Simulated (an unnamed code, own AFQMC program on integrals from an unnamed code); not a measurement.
**C4H10GeO (singlet): quantum Monte Carlo beside coupled cluster, def2-SVP**

Aim: compute C4H10GeO (singlet) with auxiliary-field quantum Monte Carlo on the same integrals as coupled cluster, and set the energies side by side.

Method: def2-SVP, frozen cores; program: unnamed code, Gaussian basis, and an in-house AFQMC program on its integrals; all values are calculated.

Plan: CCSD(T) on RHF; PBE (unrestricted); CCSD(T) on RHF; MP2 on RHF; r2SCAN (unrestricted); PBE0 (unrestricted); B3LYP (unrestricted); wB97M-V (unrestricted); B2PLYP (unrestricted); Phaseless AFQMC, CISD trial on RHF; UHF.

1 further run of the same task is left out (it didn't finish).

## 1. The system

The geometry is a PBE0/def2-SVP stationary point (not a proven minimum). No spin-orbit coupling is included. The filled d shell of Ge may be among the frozen orbitals whatever the setting's name suggests; the logs give the count.

16 atoms, charge 0, spin multiplicity 1.

Atoms are counted from 1 here; the program's logs count them from 0.

Bond lengths: C1–Ge2 2.008 Å, C1–H7 1.104 Å, C1–H8 1.104 Å, C1–H9 1.101 Å, Ge2–O3 1.790 Å, O3–C4 1.412 Å, C4–C5 1.521 Å, C4–C6 1.520 Å, C4–H10 1.107 Å, C5–H11 1.101 Å, C5–H12 1.101 Å, C5–H13 1.101 Å, C6–H14 1.100 Å, C6–H15 1.101 Å, C6–H16 1.101 Å. Angles: Ge2–C1–H7 111.9°, Ge2–C1–H8 111.3°, Ge2–C1–H9 109.6°, H7–C1–H8 107.5°, H7–C1–H9 108.4°, H8–C1–H9 108.1°, C1–Ge2–O3 100.5°, Ge2–O3–C4 132.1°, O3–C4–C5 109.2°, O3–C4–C6 108.3°, O3–C4–H10 110.1°, C5–C4–C6 112.4°, C5–C4–H10 108.4°, C6–C4–H10 108.5°, C4–C5–H11 111.1°, C4–C5–H12 110.1°, C4–C5–H13 110.8°, H11–C5–H12 108.6° and more.

As a file:

| atom | x (Å) | y (Å) | z (Å) |
| --- | --- | --- | --- |
| C1 | -0.0696 | -1.7868 | 1.9601 |
| Ge2 | -1.7821 | -0.8218 | 1.5515 |
| O3 | -1.2323 | 0.2880 | 0.2592 |
| C4 | 0.0252 | 0.4777 | -0.3546 |
| C5 | 0.0232 | -0.1950 | -1.7186 |
| C6 | 0.2893 | 1.9713 | -0.4470 |
| H7 | 0.3471 | -2.2832 | 1.0669 |
| H8 | 0.6999 | -1.0936 | 2.3435 |
| H9 | -0.2525 | -2.5530 | 2.7296 |
| H10 | 0.8228 | 0.0176 | 0.2602 |
| H11 | 0.9833 | -0.0459 | -2.2361 |
| H12 | -0.7810 | 0.2221 | -2.3443 |
| H13 | -0.1488 | -1.2777 | -1.6196 |
| H14 | 0.2820 | 2.4265 | 0.5544 |
| H15 | 1.2656 | 2.1735 | -0.9137 |
| H16 | -0.4950 | 2.4579 | -1.0471 |

## 2. CCSD(T) on RHF

in.yaml

```yaml
crystal:
  periodic: [false, false, false]
  atoms:
    - {symbol: C, position_ang: [-0.069552, -1.786803, 1.960095]}
    - {symbol: Ge, position_ang: [-1.782115, -0.821831, 1.551509]}
    - {symbol: O, position_ang: [-1.232302, 0.287961, 0.259214]}
    - {symbol: C, position_ang: [0.025205, 0.477658, -0.354642]}
    - {symbol: C, position_ang: [0.023162, -0.194992, -1.718553]}
    - {symbol: C, position_ang: [0.289309, 1.971294, -0.447015]}
    - {symbol: H, position_ang: [0.347074, -2.283201, 1.066857]}
    - {symbol: H, position_ang: [0.699908, -1.093612, 2.343519]}
    - {symbol: H, position_ang: [-0.252516, -2.552987, 2.729637]}
    - {symbol: H, position_ang: [0.822797, 0.017587, 0.260213]}
    - {symbol: H, position_ang: [0.983343, -0.045900, -2.236106]}
    - {symbol: H, position_ang: [-0.781019, 0.222063, -2.344343]}
    - {symbol: H, position_ang: [-0.148849, -1.277694, -1.619596]}
    - {symbol: H, position_ang: [0.281986, 2.426500, 0.554395]}
    - {symbol: H, position_ang: [1.265648, 2.173475, -0.913749]}
    - {symbol: H, position_ang: [-0.494979, 2.457881, -1.047137]}
basis:
  gaussian: {orbitals: def2-SVP}
magnetization: {spin_polarized: false}
correlation: {method: ccsd_t, electrons: outside_noble_gas, hamiltonian_folder: ham}
```

The run is started by

```bash
dft run in.yaml --threads 1 --pin off --events-out ev --progress --plain --max-ram 16896MiB --backend cuda --devices 0, --max-vram 18GiB
```

The program printed:

```text
Functional definition: HF
  name "HF"
  cite "Fock, Z. Phys. 61, 126 (1930) doi:10.1007/BF01340294"
  parent pbe
  exchange = exact_x
  correlation = 0
1552 factors; integrals over basis functions are off by at most 1.3e-3 eV
mean field evaluation 1: about -62774.2088 eV, gradient 4.2e1 eV
mean field evaluation 2: about -62774.3240 eV, gradient 4.2e1 eV
mean field evaluation 4: about -62779.0285 eV, gradient 5.8e0 eV
mean field evaluation 8: about -62779.1283 eV, gradient 3.5e-1 eV
mean field evaluation 16: about -62774.2090 eV, gradient 4.2e1 eV
mean field -62779.12903198 eV, -2307.0904387032 hartree, gradient 9.0e-7 eV, S^2 0.000000; 0 other end points of the search recorded, 0 dependent functions left out
19 core orbitals not correlated: weight in the atoms' cores, before any rotation towards them, 0.995 or more for the frozen orbitals, at most 0.006 for the correlated occupied ones
reference -62779.12903198 eV, -2307.0904387032 hartree; 18, 18 occupied and 115, 115 virtual orbitals, 1552 factors
second order -22.98563131 eV of doubles, -0.00000000 eV of singles
cycle   1  -24.06861336 eV  change    -1.1e0 eV  update   1.3e-1
cycle   2  -24.71322028 eV  change   -6.4e-1 eV  update   4.1e-2
cycle   3  -24.91962046 eV  change   -2.1e-1 eV  update   2.7e-2
cycle   4  -24.91884570 eV  change    7.7e-4 eV  update   8.0e-3
cycle   5  -24.91591586 eV  change    2.9e-3 eV  update   4.3e-3
cycle   6  -24.91616252 eV  change   -2.5e-4 eV  update   1.6e-3
cycle   7  -24.91555414 eV  change    6.1e-4 eV  update   6.4e-4
cycle   8  -24.91555315 eV  change    9.9e-7 eV  update   1.7e-4
cycle   9  -24.91561697 eV  change   -6.4e-5 eV  update   6.2e-5
cycle  10  -24.91560261 eV  change    1.4e-5 eV  update   2.1e-5
perturbative correction -0.75869104 eV, -0.0278813814 hartree
Total energy: -62804.80332563 eV, -2308.0339515921 hartree
```

It took 3.6 s on 1 × NVIDIA H100 80GB HBM3 with 1 thread of AMD EPYC 7R13 (Zen 3), shared host; peak host memory 0.81 GiB.

From the report: correlation -25.6743 eV; T1 0.015; largest double amplitude 0.07.

This run also writes the integrals to the folder ham.

## 3. PBE (unrestricted)

Edit in.yaml of step 2 so:

```diff
@@ -21,3 +21,4 @@
   gaussian: {orbitals: def2-SVP}
-magnetization: {spin_polarized: false}
-correlation: {method: ccsd_t, electrons: outside_noble_gas, hamiltonian_folder: ham}
+magnetization: {spin_polarized: true, initial_magnetization: 0}
+hamiltonian: {xc: {name: PBE}}
+output: {orbitals: {seedname: orbitals}}
```

The run is started by

```bash
dft run in.yaml --threads 1 --pin off --events-out ev --progress --plain --max-ram 5632MiB --backend cpu
```

The program printed:

```text
Functional definition: PBE
  name "PBE"
  cite "Perdew, Burke & Ernzerhof, Phys. Rev. Lett. 77, 3865 (1996) doi:10.1103/PhysRevLett.77.3865"
  parent pbe
  parameter kappa = 0.804
  parameter beta = 0.06672455060314922
  exchange = pbe_x(kappa = kappa, mu = beta*pi^2/3)
  correlation = pbe_c(beta = beta)
1706 factors; their error is unknown
mean field evaluation 1: about -62828.0179 eV, gradient 6.5e1 eV
mean field evaluation 2: about -62744.6731 eV, gradient 1.4e2 eV
mean field evaluation 4: about -62847.8117 eV, gradient 8.0e0 eV
mean field evaluation 8: about -62848.1662 eV, gradient 2.8e-1 eV
mean field evaluation 16: about -62848.0771 eV, gradient 2.8e-4 eV
mean field -62848.07710286 eV, -2309.6242335732 hartree, gradient 5.7e-5 eV, S^2 0.000000; 0 other end points of the search recorded, 0 dependent functions left out
reference -62848.07714166 eV, -2309.6242349991 hartree; 37, 37 occupied and 115, 115 virtual orbitals, 1706 factors
Total energy: -62848.07714166 eV, -2309.6242349991 hartree
```

Wall time 8 s (1 thread of AMD EPYC 7R13 (Zen 3), shared host); peak memory 0.73 GiB.

From the report: ⟨S²⟩ of the determinant 0.000 (pure singlet: 0.00).

## 4. CCSD(T) on RHF

Edit in.yaml of step 3 so:

```diff
@@ -20,5 +20,4 @@
 basis:
-  gaussian: {orbitals: def2-SVP}
-magnetization: {spin_polarized: true, initial_magnetization: 0}
-hamiltonian: {xc: {name: PBE}}
-output: {orbitals: {seedname: orbitals}}
+  gaussian: {orbitals: def2-TZVPP}
+magnetization: {spin_polarized: false}
+correlation: {method: ccsd_t, electrons: outside_noble_gas}
```

The run is started by

```bash
dft run in.yaml --threads 1 --pin off --events-out ev --progress --plain --max-ram 16896MiB --backend cuda --devices 0, --max-vram 18GiB
```

The program printed:

```text
Functional definition: HF
  name "HF"
  cite "Fock, Z. Phys. 61, 126 (1930) doi:10.1007/BF01340294"
  parent pbe
  exchange = exact_x
  correlation = 0
2039 factors; integrals over basis functions are off by at most 1.0e-3 eV
mean field evaluation 1: about -62787.0912 eV, gradient 4.9e1 eV
mean field evaluation 2: about -62787.3561 eV, gradient 5.0e1 eV
mean field evaluation 4: about -62793.4047 eV, gradient 7.0e0 eV
mean field evaluation 8: about -62793.5464 eV, gradient 4.8e-1 eV
mean field evaluation 16: about -62787.0915 eV, gradient 4.9e1 eV
mean field -62793.54744955 eV, -2307.6203057758 hartree, gradient 1.7e-6 eV, S^2 0.000000; 0 other end points of the search recorded, 0 dependent functions left out
19 core orbitals not correlated: weight in the atoms' cores, before any rotation towards them, 0.995 or more for the frozen orbitals, at most 0.007 for the correlated occupied ones
reference -62793.54744955 eV, -2307.6203057758 hartree; 18, 18 occupied and 306, 306 virtual orbitals, 2039 factors
second order -28.37631852 eV of doubles, -0.00000000 eV of singles
cycle   1  -29.01169091 eV  change   -6.4e-1 eV  update   1.3e-1
cycle   2  -29.71719274 eV  change   -7.1e-1 eV  update   4.2e-2
cycle   3  -29.92451854 eV  change   -2.1e-1 eV  update   2.6e-2
cycle   4  -29.91604915 eV  change    8.5e-3 eV  update   7.3e-3
cycle   5  -29.91168220 eV  change    4.4e-3 eV  update   4.1e-3
cycle   6  -29.91277172 eV  change   -1.1e-3 eV  update   1.6e-3
cycle   7  -29.91222573 eV  change    5.5e-4 eV  update   7.2e-4
cycle   8  -29.91218244 eV  change    4.3e-5 eV  update   1.9e-4
cycle   9  -29.91229244 eV  change   -1.1e-4 eV  update   7.4e-5
cycle  10  -29.91228247 eV  change    1.0e-5 eV  update   2.4e-5
perturbative correction -1.21661359 eV, -0.0447097248 hartree
Total energy: -62824.67634561 eV, -2308.7642716062 hartree
```

Run time: 9 s. Hardware: 1 × NVIDIA H100 80GB HBM3 with 1 thread of AMD EPYC 7R13 (Zen 3), shared host; peak host memory 0.88 GiB.

From the report: correlation -31.1289 eV; T1 0.014; largest double amplitude 0.07.

## 5. MP2 on RHF

Edit in.yaml of step 4 so:

```diff
@@ -20,4 +20,4 @@
 basis:
-  gaussian: {orbitals: def2-TZVPP}
+  gaussian: {orbitals: "def2-QZVPP.json"}
 magnetization: {spin_polarized: false}
-correlation: {method: ccsd_t, electrons: outside_noble_gas}
+correlation: {method: mp2, electrons: outside_noble_gas}
```

The command is unchanged.

The program printed:

```text
Functional definition: HF
  name "HF"
  cite "Fock, Z. Phys. 61, 126 (1930) doi:10.1007/BF01340294"
  parent pbe
  exchange = exact_x
  correlation = 0
4079 factors; integrals over basis functions are off by at most 9.3e-4 eV
mean field evaluation 1: about -62787.8863 eV, gradient 5.3e1 eV
mean field evaluation 2: about -62788.0473 eV, gradient 5.3e1 eV
mean field evaluation 4: about -62794.8362 eV, gradient 7.3e0 eV
mean field evaluation 8: about -62794.9899 eV, gradient 4.9e-1 eV
mean field -62794.99122345 eV, -2307.6733634879 hartree, gradient 2.2e-6 eV, S^2 0.000000; 0 other end points of the search recorded, 0 dependent functions left out
19 core orbitals not correlated: weight in the atoms' cores, before any rotation towards them, 0.994 or more for the frozen orbitals, at most 0.007 for the correlated occupied ones
reference -62794.99122345 eV, -2307.6733634879 hartree; 18, 18 occupied and 637, 637 virtual orbitals, 4079 factors
second order -30.26999675 eV of doubles, -0.00000000 eV of singles
Total energy: -62825.26122020 eV, -2308.7857653509 hartree
```

Wall time 8.5 s (1 × NVIDIA H100 80GB HBM3 with 1 thread of AMD EPYC 7R13 (Zen 3), shared host); peak host memory 1.3 GiB.

## 6. r2SCAN (unrestricted)

Edit in.yaml of step 5 so:

```diff
@@ -20,4 +20,4 @@
 basis:
-  gaussian: {orbitals: "def2-QZVPP.json"}
-magnetization: {spin_polarized: false}
-correlation: {method: mp2, electrons: outside_noble_gas}
+  gaussian: {orbitals: def2-SVP}
+magnetization: {spin_polarized: true, initial_magnetization: 0}
+hamiltonian: {xc: {name: r2SCAN}}
```

The run is started by

```bash
dft run in.yaml --threads 1 --pin off --events-out ev --progress --plain --max-ram 5632MiB --backend cpu
```

The program printed:

```text
Functional definition: r2SCAN
  name "r2SCAN"
  cite "Furness, Kaplan, Ning, Perdew & Sun, J. Phys. Chem. Lett. 11, 8208 (2020) doi:10.1021/acs.jpclett.0c02405"
  cite "Furness, Kaplan, Ning, Perdew & Sun, J. Phys. Chem. Lett. 11, 9248 (2020) doi:10.1021/acs.jpclett.0c03077"
  parent r2scan
  parameter k0 = 0.174
  parameter k1 = 0.065
  parameter a1 = 4.9479
  exchange = r2scan_x(k0 = k0, k1 = k1, a1 = a1)
  correlation = r2scan_c
1706 factors; their error is unknown
mean field evaluation 1: about -62844.9179 eV, gradient 5.8e1 eV
mean field evaluation 2: about -62788.3882 eV, gradient 1.2e2 eV
mean field evaluation 4: about -62860.8223 eV, gradient 5.5e0 eV
mean field evaluation 8: about -62861.0326 eV, gradient 1.7e-1 eV
mean field evaluation 16: about -62860.9414 eV, gradient 2.2e-4 eV
mean field -62860.94139273 eV, -2310.0969875063 hartree, gradient 3.5e-5 eV, S^2 0.000000; 1 other end points of the search recorded, 0 dependent functions left out
reference -62860.94140640 eV, -2310.0969880088 hartree; 37, 37 occupied and 115, 115 virtual orbitals, 1706 factors
Total energy: -62860.94140640 eV, -2310.0969880088 hartree
```

It took 17 s on 1 thread of AMD EPYC 7R13 (Zen 3), shared host; peak memory 0.73 GiB.

From the report: ⟨S²⟩ of the determinant 0.000 (pure singlet: 0.00).

## 7. PBE0 (unrestricted)

Edit in.yaml of step 6 so:

```diff
@@ -22,2 +22,3 @@
 magnetization: {spin_polarized: true, initial_magnetization: 0}
-hamiltonian: {xc: {name: r2SCAN}}
+hamiltonian: {xc: {name: PBE0}}
+output: {orbitals: {seedname: orbitals}}
```

The command is unchanged.

The program printed:

```text
Functional definition: PBE0
  name "PBE0"
  cite "Adamo & Barone, J. Chem. Phys. 110, 6158 (1999) doi:10.1063/1.478522"
  cite "Perdew, Burke & Ernzerhof, Phys. Rev. Lett. 77, 3865 (1996) doi:10.1103/PhysRevLett.77.3865"
  parent pbe
  parameter a = 0.25
  parameter kappa = 0.804
  parameter beta = 0.06672455060314922
  exchange = (1 - a)*pbe_x(kappa = kappa, mu = beta*pi^2/3) + a*exact_x
  correlation = pbe_c(beta = beta)
1552 factors; integrals over basis functions are off by at most 1.3e-3 eV
mean field evaluation 1: about -62837.6997 eV, gradient 5.1e1 eV
mean field evaluation 2: about -62812.0745 eV, gradient 8.9e1 eV
mean field evaluation 4: about -62849.9978 eV, gradient 3.5e0 eV
mean field evaluation 8: about -62850.3440 eV, gradient 6.4e-1 eV
mean field evaluation 16: about -62850.3466 eV, gradient 1.1e-4 eV
mean field -62850.34660700 eV, -2309.7076363122 hartree, gradient 3.5e-5 eV, S^2 0.000000; 1 other end points of the search recorded, 0 dependent functions left out
reference -62850.34663736 eV, -2309.7076374278 hartree; 37, 37 occupied and 115, 115 virtual orbitals, 1552 factors
Total energy: -62850.34663736 eV, -2309.7076374278 hartree
```

It took 13 s on 1 thread of AMD EPYC 7R13 (Zen 3), shared host; peak memory 1.3 GiB.

From the report: ⟨S²⟩ of the determinant 0.000 (pure singlet: 0.00).

## 8. B3LYP (unrestricted)

Edit in.yaml of step 7 so:

```diff
@@ -22,3 +22,2 @@
 magnetization: {spin_polarized: true, initial_magnetization: 0}
-hamiltonian: {xc: {name: PBE0}}
-output: {orbitals: {seedname: orbitals}}
+hamiltonian: {xc: {name: B3LYP}}
```

Launched as before.

The program printed:

```text
Functional definition: B3LYP
  name "B3LYP"
  cite "Stephens, Devlin, Chabalowski & Frisch, J. Phys. Chem. 98, 11623 (1994) doi:10.1021/j100096a001"
  cite "Becke, Phys. Rev. A 38, 3098 (1988) doi:10.1103/PhysRevA.38.3098"
  cite "Lee, Yang & Parr, Phys. Rev. B 37, 785 (1988) doi:10.1103/PhysRevB.37.785"
  cite "Vosko, Wilk & Nusair, Can. J. Phys. 58, 1200 (1980) doi:10.1139/p80-159"
  parameter a0 = 0.2
  parameter ax = 0.72
  parameter ac = 0.81
  exchange = (1 - a0 - ax)*slater_x + ax*b88_x + a0*exact_x
  correlation = (1 - ac)*vwn_rpa_c + ac*lyp_c
1552 factors; integrals over basis functions are off by at most 1.3e-3 eV
mean field evaluation 1: about -62850.7948 eV, gradient 5.7e1 eV
mean field evaluation 2: about -62809.3844 eV, gradient 1.1e2 eV
mean field evaluation 4: about -62866.0092 eV, gradient 4.6e0 eV
mean field evaluation 8: about -62866.3562 eV, gradient 7.3e-1 eV
mean field evaluation 16: about -62866.3591 eV, gradient 1.7e-4 eV
mean field -62866.35907793 eV, -2310.2960837653 hartree, gradient 4.3e-5 eV, S^2 0.000000; 0 other end points of the search recorded, 0 dependent functions left out
reference -62866.35934684 eV, -2310.2960936477 hartree; 37, 37 occupied and 115, 115 virtual orbitals, 1552 factors
Total energy: -62866.35934684 eV, -2310.2960936477 hartree
```

It took 12 s on 1 thread of AMD EPYC 7R13 (Zen 3), shared host; peak memory 4.6 GiB.

From the report: ⟨S²⟩ of the determinant 0.000 (pure singlet: 0.00).

## 9. wB97M-V (unrestricted)

Edit in.yaml of step 8 so:

```diff
@@ -22,2 +22,3 @@
 magnetization: {spin_polarized: true, initial_magnetization: 0}
-hamiltonian: {xc: {name: B3LYP}}
+hamiltonian: {xc: {name: wB97M-V}}
+output: {orbitals: {seedname: orbitals}}
```

Launched as before.

The program printed:

```text
Functional definition: wB97M-V
  name "wB97M-V"
  cite "Mardirossian & Head-Gordon, J. Chem. Phys. 144, 214110 (2016) doi:10.1063/1.4952647"
  cite "Becke, J. Chem. Phys. 107, 8554 (1997) doi:10.1063/1.475007"
  cite "Vydrov & Van Voorhis, J. Chem. Phys. 133, 244103 (2010) doi:10.1063/1.3521275"
  # Of w^i u^j: cxij and so on, Table III.
  parameter omega = 0.3/bohr
  parameter cx = 0.15
  parameter cx01 = 1.007
  parameter cx10 = 0.259
  parameter css00 = 0.443
  parameter css04 = -1.437
  parameter css10 = -4.535
  parameter css20 = -3.390
  parameter css43 = 4.278
  parameter cos00 = 1.000
  parameter cos10 = 1.358
  parameter cos20 = 2.924
  parameter cos21 = -8.812
  parameter cos60 = -1.390
  parameter cos61 = 9.142
  parameter b = 6.0
  parameter c = 0.01
  gx(w, u) = 1 - cx + cx01*u + cx10*w
  gss(w, u) = css00 + css04*u^4 + css10*w + css20*w^2 + css43*w^4*u^3
  gos(w, u) = cos00 + cos10*w + (cos20 + cos21*u)*w^2 + (cos60 + cos61*u)*w^6
  exchange = spin_sum(e_x_unif_sr(omega)*gx(b97_w, b97_u_x)) + cx*exact_x_sr(omega) + exact_x_lr(omega)
  correlation = spin_sum(e_c_pw_mod_same_spin*gss(b97_w, b97_u_same))
      + integral(e_c_pw_mod_opposite_spin*gos(b97_w_opposite, b97_u_opposite)) + vv10(b, c)
1552 factors; integrals over basis functions are off by at most 1.3e-3 eV
420 factors; integrals over basis functions are off by at most 7.1e-6 eV
mean field evaluation 1: about -62850.7046 eV, gradient 4.1e1 eV
mean field evaluation 2: about -62850.6431 eV, gradient 4.4e1 eV
mean field evaluation 4: about -62858.3191 eV, gradient 1.6e0 eV
mean field evaluation 8: about -62858.5076 eV, gradient 1.5e-1 eV
mean field evaluation 16: about -62858.5078 eV, gradient 1.7e-4 eV
mean field -62858.50775486 eV, -2310.0075529643 hartree, gradient 1.9e-5 eV, S^2 0.000000; 0 other end points of the search recorded, 0 dependent functions left out
reference -62858.50780338 eV, -2310.0075547472 hartree; 37, 37 occupied and 115, 115 virtual orbitals, 1552 factors
Total energy: -62858.50780338 eV, -2310.0075547472 hartree
```

It took 36 s on 1 thread of AMD EPYC 7R13 (Zen 3), shared host; peak memory 4.6 GiB.

From the report: ⟨S²⟩ of the determinant 0.000 (pure singlet: 0.00).

## 10. B2PLYP (unrestricted)

Edit in.yaml of step 9 so:

```diff
@@ -22,3 +22,3 @@
 magnetization: {spin_polarized: true, initial_magnetization: 0}
-hamiltonian: {xc: {name: wB97M-V}}
-output: {orbitals: {seedname: orbitals}}
+hamiltonian: {xc: {name: B2PLYP}}
+correlation: {electrons: outside_noble_gas}
```

Same command.

The program printed:

```text
Functional definition: B2PLYP
  name "B2PLYP"
  cite "Grimme, J. Chem. Phys. 124, 034108 (2006) doi:10.1063/1.2148954"
  cite "Becke, Phys. Rev. A 38, 3098 (1988) doi:10.1103/PhysRevA.38.3098"
  cite "Lee, Yang & Parr, Phys. Rev. B 37, 785 (1988) doi:10.1103/PhysRevB.37.785"
  parameter a = 0.53
  parameter c = 0.27
  exchange = (1 - a)*b88_x + a*exact_x
  correlation = (1 - c)*lyp_c + c*(mp2_os + mp2_ss)
1552 factors; integrals over basis functions are off by at most 1.3e-3 eV
mean field evaluation 1: about -62830.4953 eV, gradient 4.2e1 eV
mean field evaluation 2: about -62830.5659 eV, gradient 4.2e1 eV
mean field evaluation 4: about -62838.4821 eV, gradient 1.0e1 eV
mean field evaluation 8: about -62838.8905 eV, gradient 5.7e-1 eV
mean field evaluation 16: about -62838.8919 eV, gradient 1.8e-4 eV
mean field -62838.89190608 eV, -2309.2866838175 hartree, gradient 1.6e-6 eV, S^2 0.000000; 2 other end points of the search recorded, 0 dependent functions left out
19 core orbitals not correlated: weight in the atoms' cores, before any rotation towards them, 0.993 or more for the frozen orbitals, at most 0.008 for the correlated occupied ones
reference -62838.89208041 eV, -2309.2866902243 hartree; 18, 18 occupied and 115, 115 virtual orbitals, 1552 factors
second order -28.26468723 eV of doubles, -0.00000000 eV of singles
Total energy: -62846.52354596 eV, -2309.5671414106 hartree
```

Run time: 19 s. Hardware: 1 thread of AMD EPYC 7R13 (Zen 3), shared host; peak memory 4.6 GiB.

From the report: ⟨S²⟩ of the determinant 0.000 (pure singlet: 0.00).

(Continued in part 2 of 2.)
